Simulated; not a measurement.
# ZnW7: one candidate of a structure search, part 4 of 4

The task: take a trial cell of ZnW7 to zero force and stress.

DFT PBE, scalar-relativistic, plane waves, PAW. The steps go on from the part before.

**5. Changed: xc rpbe**

The input, input.yaml:

```yaml
crystal:
  lattice:
    - [5.7939176806, 0.0, 0.0]
    - [0.0, 5.7939176806, 0.0]
    - [0.0, 0.0, 5.7939176806]
  atoms:
    - { symbol: Zn, position: [0.0, 0.0, 0.0] }
    - { symbol: W, position: [0.2467096331, 0.2467096331, 0.2467096331] }
    - { symbol: W, position: [0.0, 0.5, 0.5] }
    - { symbol: W, position: [0.5, 0.5, 0.0] }
    - { symbol: W, position: [0.5, 0.0, 0.5] }
    - { symbol: W, position: [0.7532903669, 0.2467096331, 0.7532903669] }
    - { symbol: W, position: [0.7532903669, 0.7532903669, 0.2467096331] }
    - { symbol: W, position: [0.2467096331, 0.7532903669, 0.7532903669] }
basis:
  ecutwfc: 420
kpoints:
  mp_grid: { grid: [8, 8, 8] }
hamiltonian:
  xc: rpbe
scf:
  occupations: { method: gaussian, width: 0.1 }
output:
  forces: true
  eigenvalues: true
  stress: true
```

Started as:

```console
$ dft run input.yaml --threads 1 --pin off --max-ram 2560MiB --backend cpu --events-out ev --progress --plain --runs-dir out
```

Output (excerpt; [...] marks lines left out):

```text
Warning: RAYON_NUM_THREADS=1 ignored (pool sized by the plan → 1); use --threads N
[...]
Pseudopotentials: kind: paw
Pseudopotential: Zn, paw, valence charge 12, recommended cutoff 420 eV (normal), Zn.paw
Pseudopotential: W, paw, valence charge 14, recommended cutoff 420 eV (normal), W.paw
Functional definition: RPBE
[...]
Crystal: 8 atoms, lattice volume = 194.499 Å³
[...]
  atom   5  W     -0.00000000     0.00000000     0.00000000
  atom   6  W      0.01058641    -0.01058641     0.01058641
  atom   7  W      0.01058641     0.01058641    -0.01058641
  atom   8  W     -0.01058641     0.01058641     0.01058641
[...]
--- Stress (GPa, compression-positive) ---
        2.188029       0.000000       0.000000
       -0.000000       2.188029      -0.000000
        0.000000      -0.000000       2.188029
  P = ⅓ Tr σ = 2.1880 GPa (21.880 kbar)
--- Band table (eV; the first three rows and the last of 35) ---
[...]
```

Wall time 28 s (1 thread of Intel Xeon at 2.80GHz (Skylake/Cascade Lake), shared host); peak memory 0.65 GiB.

| run | ending | energy change | pressure (GPa) | gap (eV) | force (eV/Å) | cycles | time |
| --- | --- | --- | --- | --- | --- | --- | --- |
| step 4 | converged | - | 0.0 | 0.00 | 0.00 | - | 2 min |
| variant | converged | not comparable | 2.2 | 0.00 | 0.02 | 9 | 28 s |

A change of functional puts the total energy on another scale; the pressure goes from 0.0 to 2.2 GPa. At this fixed cell a higher pressure means that this functional prefers a larger volume than the reference.

**6. Results**

What follows sums up all 4 parts. Changes of volume or cell count from the first structure of part 1.

| quantity | value |
| --- | --- |
| symmetry at the end (tolerance 0.05 Å) | space group P-43m (No. 215) |
| conventional cell | a = 5.794 Å, b = 5.794 Å, c = 5.794 Å, α = 90.00°, β = 90.00°, γ = 90.00° |
| volume | 24.31 Å³/atom |
| energy over the elements | +2.56 eV/atom |
| gap on the mesh | none (metal) |

What this shows: The space group P-43m (No. 215) is kept, and the volume per atom grows by 10.1 % from the first guess. With a positive formation energy it can't be a ground state. No finished test with a distortion of lower symmetry is shown, so the end may be a saddle point. The runs treat W without spin-orbit coupling.
